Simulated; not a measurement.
# Ti: response to strain

Aim: deform Ti (equal xy, yz and zx engineering shear strains of +3 %) and compute stress, forces and field gradients with LAPW, PAW and all-electron datasets made for the crystal.

Computed with an electronic-structure code (DFT PBE, scalar-relativistic, unless a step's input says otherwise).

## Step 1: The structure to begin with

It takes space group Fm-3m (No. 225, cubic). Conventional cell: a = 4.060 Å, b = 4.060 Å, c = 4.060 Å, α = 90.00°, β = 90.00°, γ = 90.00°. Ti (site symmetry m-3m) is surrounded by 12 Ti at 2.87 Å.

Coordinates:

```xyz
1
Lattice="0.0000 2.0300 2.0300 2.0300 0.0000 2.0300 2.0300 2.0300 0.0000" Properties=species:S:1:pos:R:3 pbc="T T T"
Ti    0.0000    0.0000    0.0000
```

## Step 2: After the deformation

Space group Fm-3m before, R-3m after.

## Step 3: Full-potential LAPW

Input file input.yaml:

```yaml
crystal:
  lattice:
    - [0.0609, 2.06045, 2.06045]
    - [2.06045, 0.0609, 2.06045]
    - [2.06045, 2.06045, 0.0609]
  atoms:
    - { symbol: Ti, position: [0.0, 0.0, 0.0] }
kpoints:
  mp_grid: { grid: [15, 15, 15] }
  band_path:
    path:
      - [0.0, 0.0, 0.0]
      - [0.5, 0.5, 0.5]
      - [0.2428775097, 0.5, 0.7571224903]
      - [-0.2428775097, 0.2428775097, 0.5]
      - [0.0, 0.0, 0.5]
      - [0.0, 0.0, 0.0]
      - [-0.3714387548, 0.0, 0.3714387548]
      - [0.0, 0.3714387548, 0.6285612452]
      - [0.0, 0.5, 0.5]
    npoints: 5
scf:
  occupations: { method: fermi_dirac, width: 0.05 }
hamiltonian:
  xc: pbe
  pseudopotentials: { kind: all_electron, lapw: { basis_error: 0.00025 } }
output:
  forces: true
  stress: true
  eigenvalues: true
```

On the command line:

```
dft run input.yaml --threads 1 --pin off --max-ram 3072MiB --backend cpu --events-out ev --progress --plain --runs-dir out
```

Standard output (excerpt; [...] marks lines left out):

```text
LAPW: plane waves up to 8.373 Å⁻¹, error target 2.5e-4 eV per atom; small_component_spin mean_spin; Ti in spheres of 1.414 Å, 12 of its electrons in bands, Dirac shells []
[...]
Pseudopotentials: kind: all_electron
Pseudopotential: Ti, LAPW, valence charge 12, Koelling and Harmon's equation, gaussian nucleus
Functional definition: PBE
[...]
Crystal: 1 atoms, lattice volume = 16.720 Å³
Basis set: ecut = 267.08162611555196 eV, 169 PW (Γ), exchange–correlation at level 2
Bands: 10, of which v1, the nominal top of the filled ones, is band 6 counted from 1 (5 counted from 0)
Symmetry: 12 space group operations
Space group: R-3m (ITA 166), of the structure as read, at distance tolerance 2.6e-5 Å
k-points: 344 of 3375
[...]
SCF iter   1: F=—  HF=-23233.419887 eV  |F-HF|=—  |Δ(HF+E_count)|=         —  Δρ=2.25e-2  dr2=5.39e-2  ethr=4.43e-4  ⟨swp⟩=2.9  Hψ=25507  notcnv=0
[...]
the basis was enlarged: its passes take 515.2 KiB over the memory plan, 1 of 1 planned eigensolver slots
[...]
SCF iter   6: F=-23233.262341 eV  HF=-23233.262341 eV  |F-HF|=5.64e-8  |Δ(HF+E_count)|=   1.87e-7  Δρ=7.73e-6  dr2=7.75e-9  ethr=1.10e-9  ⟨swp⟩=2.9  Hψ=10622  notcnv=0
[...]
NSCF: frozen V_eff on 41 k-points
SCF converged after 6 iterations
Free energy (F): -23233.262341 eV
[...]
E sigma→0 (E₀):  -23233.255593 eV
Entropy (-TS):   -0.013494 eV (-13.494 meV/atom)
Fermi energy:    14.313111 eV
[...]
--- Forces (eV/Å), atoms counted from 1 ---
  atom   1  Ti    -0.00000000     0.00000000    -0.00000000
[...]
--- Stress (GPa, compression-positive) ---
        4.533931      -1.853400      -1.853400
       -1.853400       4.533931      -1.853400
       -1.853400      -1.853400       4.533931
  P = ⅓ Tr σ = 4.5339 GPa (45.339 kbar)
--- Band table (eV; the first three rows and the last of 344) ---
  k-point 0: bands = ["-42.2938", "-18.1649", "-18.0993", "-18.0993", "8.1558", "14.8925", "15.3474", "15.3474", "16.9546", "16.9546"]
[...]
```

Run time: 18 s. Hardware: 1 thread of Arm Neoverse V2, shared host; peak memory 0.43 GiB.

Result: pressure 4.53 GPa; no gap.

## Step 4: PAW with frozen cores

Input file input.yaml:

```yaml
crystal:
  lattice:
    - [0.0609, 2.06045, 2.06045]
    - [2.06045, 0.0609, 2.06045]
    - [2.06045, 2.06045, 0.0609]
  atoms:
    - { symbol: Ti, position: [0.0, 0.0, 0.0] }
kpoints:
  mp_grid: { grid: [15, 15, 15] }
scf:
  occupations: { method: fermi_dirac, width: 0.05 }
hamiltonian:
  xc: pbe
  pseudopotentials: { kind: paw }
output:
  forces: true
  stress: true
  eigenvalues: true
  efg: { contact_densities: true }
```

On the command line:

```
dft run input.yaml --threads 1 --pin off --max-ram 3072MiB --backend cpu --events-out ev --progress --plain --runs-dir out
```

Standard output (excerpt; [...] marks lines left out):

```text
[...]
Pseudopotentials: kind: paw
Pseudopotential: Ti, paw, valence charge 12, recommended cutoff 420 eV (normal)
[... 1 set-up line as earlier in the session ...]
[...]
Crystal: 1 atoms, lattice volume = 16.720 Å³
Basis set: ecut = 420 eV, 333 PW (Γ), exchange–correlation on 40×40×40 points (8 copies of the dense FFT grid, shifted against one another)
Bands: 10, of which v1, the nominal top of the filled ones, is band 6 counted from 1 (5 counted from 0)
[... 2 set-up lines as earlier in the session ...]
k-points: 344 of 3375
[...]
SCF iter   1: F=—  HF=-2499.598037 eV  |F-HF|=—  |Δ(HF+E_count)|=         —  Δρ=2.73e-3  dr2=3.42e-4  ethr=1.77e-3  ⟨swp⟩=4.3  Hψ=18047  notcnv=0
[...]
SCF iter   6: F=-2499.598199 eV  HF=-2499.598199 eV  |F-HF|=8.74e-10  |Δ(HF+E_count)|=   1.16e-9  Δρ=2.65e-6  dr2=1.14e-9  ethr=2.11e-11  ⟨swp⟩=1.5  Hψ=10348  notcnv=0
[...]
SCF converged after 6 iterations
Free energy (F): -2499.598199 eV
[...]
E sigma→0 (E₀):  -2499.591449 eV
Entropy (-TS):   -0.013500 eV (-13.500 meV/atom)
Fermi energy:    13.882822 eV
[...]
--- Forces (eV/Å), atoms counted from 1 ---
  atom   1  Ti     0.00000000     0.00000000    -0.00000000
[...]
--- Stress (GPa, compression-positive) ---
        4.538878      -1.849969      -1.849969
       -1.849969       4.538878      -1.849969
       -1.849969      -1.849969       4.538878
  P = ⅓ Tr σ = 4.5389 GPa (45.389 kbar)
--- PAW observables at the nuclei: V_zz in 10²¹ V/m², potentials from the cell's mean, atoms counted from 1 ---
  atom   1  Ti V_zz =    -1.229189   η = 0.0000   by run symmetry: allowed
            electrostatic potential = -2532.002088 V   contact ρ = 56791.874793 e/Å³
--- Band table (eV; the first three rows and the last of 344) ---
  k-point 0: bands = ["-42.7225", "-18.5931", "-18.5274", "-18.5274", "7.7250", "14.4615", "14.9164", "14.9164", "16.5243", "16.5243"]
[...]
```

Run time: 3.6 s. Hardware: 1 thread of Arm Neoverse V2, shared host; peak memory 0.37 GiB.

Result: pressure 4.54 GPa; no gap; Vzz Ti -1.23 (η = 0.00) (10²¹ V/m²).

## Step 5: All-electron PAW on datasets made for the crystal

input.yaml, as its differences from that of step 4:

```diff
@@ -13,3 +13,3 @@
   xc: pbe
-  pseudopotentials: { kind: paw }
+  pseudopotentials: { kind: all_electron, datasets: crystal }
 output:
```

On the command line:

```
dft run input.yaml --threads 1 --pin off --max-ram 3072MiB --backend cpu --events-out ev --progress --plain --runs-dir out
```

Standard output (excerpt; [...] marks lines left out):

```text
[...]
band count auto-derived: 7 (N_el = 4.0; filled up to band 2; 6 by the electrons, moments and atoms)
[...]
[... 1 set-up line as earlier in the session ...]
Pseudopotential: Ti, paw, valence charge 12, recommended cutoff 260 eV (normal), Koelling and Harmon's equation, gaussian nucleus
[... 1 set-up line as earlier in the session ...]
[...]
Crystal: 1 atoms, lattice volume = 16.720 Å³
Basis set: ecut = 260 eV, 169 PW (Γ), exchange–correlation on 32×32×32 points (8 copies of the dense FFT grid, shifted against one another)
Bands: 7, of which v1, the nominal top of the filled ones, is band 2 counted from 1 (1 counted from 0)
[... 2 set-up lines as earlier in the session ...]
k-points: 344 of 3375
[...]
SCF iter   1: F=—  HF=-23233.489450 eV  |F-HF|=—  |Δ(HF+E_count)|=         —  Δρ=6.04e-2  dr2=6.00e-1  ethr=1.51e-2  ⟨swp⟩=2.1  Hψ=14942  notcnv=0
[...]
Fermi energy:    14.312923 eV
[...]
  The terms above E_closure are by the made datasets' own strengths, without shells solved beside the bands.
--- Forces (eV/Å), atoms counted from 1 ---
  atom   1  Ti    -0.00000000     0.00000000     0.00000000
[...]
--- Stress (GPa, compression-positive) ---
        4.534286      -1.853468      -1.853468
       -1.853468       4.534286      -1.853468
       -1.853468      -1.853468       4.534286
  P = ⅓ Tr σ = 4.5343 GPa (45.343 kbar)
  It holds what live shells' own plane waves past their cutoff add
--- PAW observables at the nuclei: V_zz in 10²¹ V/m², potentials from the cell's mean, atoms counted from 1 ---
  atom   1  Ti V_zz =    -1.178632   η = 0.0000   by run symmetry: allowed
            electrostatic potential = -2531.921592 V   contact ρ = 56839.267599 e/Å³
--- Band table (eV; the first three rows and the last of 344) ---
  k-point 0: bands = ["8.1559", "14.8923", "15.3471", "15.3471", "16.9543"]
[...]
```

Run time: 6.7 s. Hardware: 1 thread of Arm Neoverse V2, shared host; peak memory 0.38 GiB.

Read from it: pressure 4.53 GPa; no gap; Vzz Ti -1.18 (η = 0.00) (10²¹ V/m²).

## Step 6: Side by side

Stress (GPa, compression positive):

```tsv
method	xx	yy	zz	yz	xz	xy
LAPW	4.53	4.53	4.53	-1.85	-1.85	-1.85
PAW	4.54	4.54	4.54	-1.85	-1.85	-1.85
crystal datasets	4.53	4.53	4.53	-1.85	-1.85	-1.85
```

```
          method  pressure (GPa)  Vzz Ti (10²¹ V/m²)  SCF cycles, all passes
            LAPW            4.53                   –                       6
             PAW            4.54               -1.23                       6
crystal datasets            4.53               -1.18                       7
```

## Step 7: Results

```
                                 quantity                                           value
                                 pressure  LAPW 4.53, PAW 4.54, crystal datasets 4.53 GPa
largest shear or deviatoric stress (LAPW)                                        1.85 GPa
```

**Reading.** The largest part of the stress beyond the pressure is 1.85 GPa in size. No run of the undeformed cell stands beside it, so the pressure holds what the given cell had before the change. PAW: stress within 0.01 GPa of LAPW. Crystal datasets: stress within 0.01 GPa of LAPW.
